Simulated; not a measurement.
# GePH (quintet): trial inputs and their diagnosis

3 inputs are run for GePH (quintet) as typed; the log has to tell whether the result can be used and what must change.

Computed with an electronic-structure code, Gaussian basis. Level: the settings change from run to run.

17 further runs of the same task are left out: 4 that didn't finish, 13 set aside as unsound or not needed.

## 1. The system

The geometry is a PBE0/def2-TZVP stationary point (not a proven minimum) of the parent state, kept for this charge and spin. No spin-orbit coupling is included. The filled d shell of Ge may be among the frozen orbitals whatever the setting's name suggests; the logs give the count.

3 atoms, charge 0, spin multiplicity 5.

Atoms are counted from 1 here; the program's logs count them from 0.

Bond lengths: Ge1–P2 2.321 Å, Ge1–H3 1.598 Å. Angles: P2–Ge1–H3 92.4°.

## 2. Attempt 1

File in.yaml:

```yaml
crystal:
  periodic: [false, false, false]
  atoms:
    - {symbol: Ge, position_ang: [0.300000, 0.023387, -1.634127]}
    - {symbol: P, position_ang: [0.000000, 0.023387, -1.634127]}
    - {symbol: H, position_ang: [0.000000, 1.562951, 0.790027]}
basis:
  gaussian: {orbitals: cc-pVDZ}
magnetization: {spin_polarized: false, initial_magnetization: 4}
correlation: {active_space: {window: {electrons: 4, orbitals: 7}, states: [{multiplicity: 5, weights: [1, 0.5, 0.5, 1]}]}}
```

Run with:

```console
$ dft run in.yaml --threads 1 --pin off --events-out ev --progress --plain --max-ram 2393MiB
```

Log:

```text
Functional definition: HF
  name "HF"
  cite "Fock, Z. Phys. 61, 126 (1930) doi:10.1007/BF01340294"
  parent pbe
  exchange = exact_x
  correlation = 0
914 factors; integrals over basis functions are off by at most 1.7e-7 eV
mean field evaluation 1: about -61493.5977 eV, gradient 7.9e1 eV
mean field evaluation 2: about -61494.3445 eV, gradient 7.9e1 eV
mean field evaluation 4: about -61501.1417 eV, gradient 2.0e0 eV
mean field evaluation 8: about -61501.1639 eV, gradient 1.0e-1 eV
a density is far from that of the atoms, so the factors are made again for it
1018 factors; integrals over basis functions are off by at most 8.9e-8 eV
mean field evaluation 16: about -61501.1641 eV, gradient 1.2e-6 eV
mean field -61501.16407195 eV, -2260.1260926580 hartree, gradient 1.2e-6 eV, S^2 6.000000; 1 other end points of the search recorded, 0 dependent functions left out
reference -61501.16407195 eV, -2260.1260926580 hartree; 26, 22 occupied and 24, 28 virtual orbitals, 1018 factors
state -61501.19528353 eV, -2260.1272396623 hartree
state -61498.18534423 eV, -2260.0166264333 hartree
state -61497.94686012 eV, -2260.0078623037 hartree
state -61497.85745973 eV, -2260.0045769003 hartree
Total energy: -61499.03961515 eV, -2260.0480203103 hartree
```

Wall time 4.4 s (1 thread of Arm Neoverse V2, shared host).

Diagnosis: The run converged, which proves nothing about the input. One atom lies on top of another. The shortest distance is 0.30 Å, against 1.60 Å in the geometry of step 1. Its energy belongs to another geometry. Fix: restore its position.

## 3. Attempt 2

File in.yaml:

```yaml
crystal:
  periodic: [false, false, false]
  atoms:
    - {symbol: Ge, position_ang: [0.000000, -0.031660, 0.685831]}
    - {symbol: P, position_ang: [0.000000, 0.023387, -1.634127]}
    - {symbol: H, position_ang: [0.000000, 1.562951, 0.790027]}
basis:
  gaussian: {orbitals: cc-pVDZ}
magnetization: {spin_polarized: false, initial_magnetization: 4}
correlation: {method: fic_mrcisd_q, electrons: outside_noble_gas, active_space: {window: {electrons: 16, orbitals: 14}}}
accuracy: high
```

Same command.

Log:

```text
Functional definition: HF
  name "HF"
  cite "Fock, Z. Phys. 61, 126 (1930) doi:10.1007/BF01340294"
  parent pbe
  exchange = exact_x
  correlation = 0
1006 factors; integrals over basis functions are off by at most 4.4e-9 eV
mean field evaluation 1: about -65757.0816 eV, gradient 7.7e0 eV
mean field evaluation 2: about -65757.0906 eV, gradient 7.7e0 eV
mean field evaluation 4: about -65757.8117 eV, gradient 1.1e0 eV
mean field evaluation 8: about -65757.8791 eV, gradient 3.1e-1 eV
mean field evaluation 16: about -65757.8852 eV, gradient 2.9e-7 eV
mean field -65757.88522636 eV, -2416.5577097734 hartree, gradient 1.8e-8 eV, S^2 6.000000; 0 other end points of the search recorded, 0 dependent functions left out
reference -65757.88522636 eV, -2416.5577097734 hartree; 26, 22 occupied and 24, 28 virtual orbitals, 1006 factors
Error: with the contracted functions of a state the run needs 3.07 GiB of memory, and 2.33 GiB are given
refused for memory
```

Run time: 1.4 s. Hardware: 1 thread of Arm Neoverse V2, shared host.

**Diagnosis.** The program refused it for memory. The method needs more than --max-ram allows. Cure: a smaller space or basis, or more memory.

## 4. Attempt 3

File in.yaml:

```yaml
crystal:
  periodic: [false, false, false]
  atoms:
    - {symbol: Ge, position_ang: [0.000000, -0.031660, 0.685831]}
    - {symbol: P, position_ang: [0.000000, 0.023387, -1.634127]}
    - {symbol: H, position_ang: [0.000000, 1.562951, 0.790027]}
basis:
  gaussian: {orbitals: cc-pVDZ, fitting: {mean_field: def2-universal-jkfit}}
magnetization: {spin_polarized: false, initial_magnetization: 8}
hamiltonian: {xc: {name: PBE0}}
correlation: {method: ccsdt, electrons: outside_noble_gas}
scf: {lower_state_search: light}
output: {forces: true}
```

Same command.

Log, shortened:

```text
Functional definition: PBE0
  name "PBE0"
  cite "Adamo & Barone, J. Chem. Phys. 110, 6158 (1999) doi:10.1063/1.478522"
  cite "Perdew, Burke & Ernzerhof, Phys. Rev. Lett. 77, 3865 (1996) doi:10.1103/PhysRevLett.77.3865"
  parent pbe
[...]
412 factors; integrals over basis functions are off by at most 4.2e-1 eV
[...]
mean field -65792.20238449 eV, -2417.8188420735 hartree, gradient 4.1e-6 eV, S^2 20.000000; 0 other end points of the search recorded, 0 dependent functions left out
19 core orbitals not correlated: weight in the atoms' cores, before any rotation towards them, 0.999 or more for the frozen orbitals, at most 0.000 for the correlated occupied ones
reference -65744.42428513 eV, -2416.0630293073 hartree; 9, 1 occupied and 22, 30 virtual orbitals, 412 factors
second order -2.55710978 eV of doubles, -0.13353346 eV of singles
cycle   1  -3.10906868 eV  change   -4.2e-1 eV  update   5.3e-2
[...]
cycle  13  -3.31248268 eV  change   -9.5e-8 eV  update   1.1e-6
[...]
Total energy: -65747.73676782 eV, -2416.1847608007 hartree
Atom 0 at     0.000000    -0.031660     0.685831 Å, force    -0.000000    -8.978788     6.556769 eV/Å
Atom 1 at     0.000000     0.023387    -1.634127 Å, force     0.000000     0.308071    -6.913800 eV/Å
Atom 2 at     0.000000     1.562951     0.790027 Å, force     0.000000     8.670717     0.357031 eV/Å
Dipole moment:     0.000000     0.264842    -0.604268 e Å
```

Wall time 20 s (1 thread of Arm Neoverse V2, shared host); peak memory 0.31 GiB.

What is wrong: The run converged, which proves nothing about the input. Far too many unpaired electrons are asked for. Its energy belongs to the state of multiplicity 9, not to the quintet that was meant. To mend it, set initial_magnetization to that of the wanted state.

## 5. How the runs ended

| attempt | level | ended | cause | time |
| --- | --- | --- | --- | --- |
| 1 | CASSCF(4,7)/cc-pVDZ | converged | one atom lies on top of another | 4.4 s |
| 2 | MRCISD+Q(16,14)/cc-pVDZ | out of memory | the method needs more than --max-ram allows | 1.4 s |
| 3 | CCSDT/cc-pVDZ | converged | far too many unpaired electrons are asked for | 20 s |

2 converged, 1 out of memory. The input that converges on a wrong geometry or spin is the dangerous one: no error points at it, so geometry and ⟨S²⟩ have to be checked.
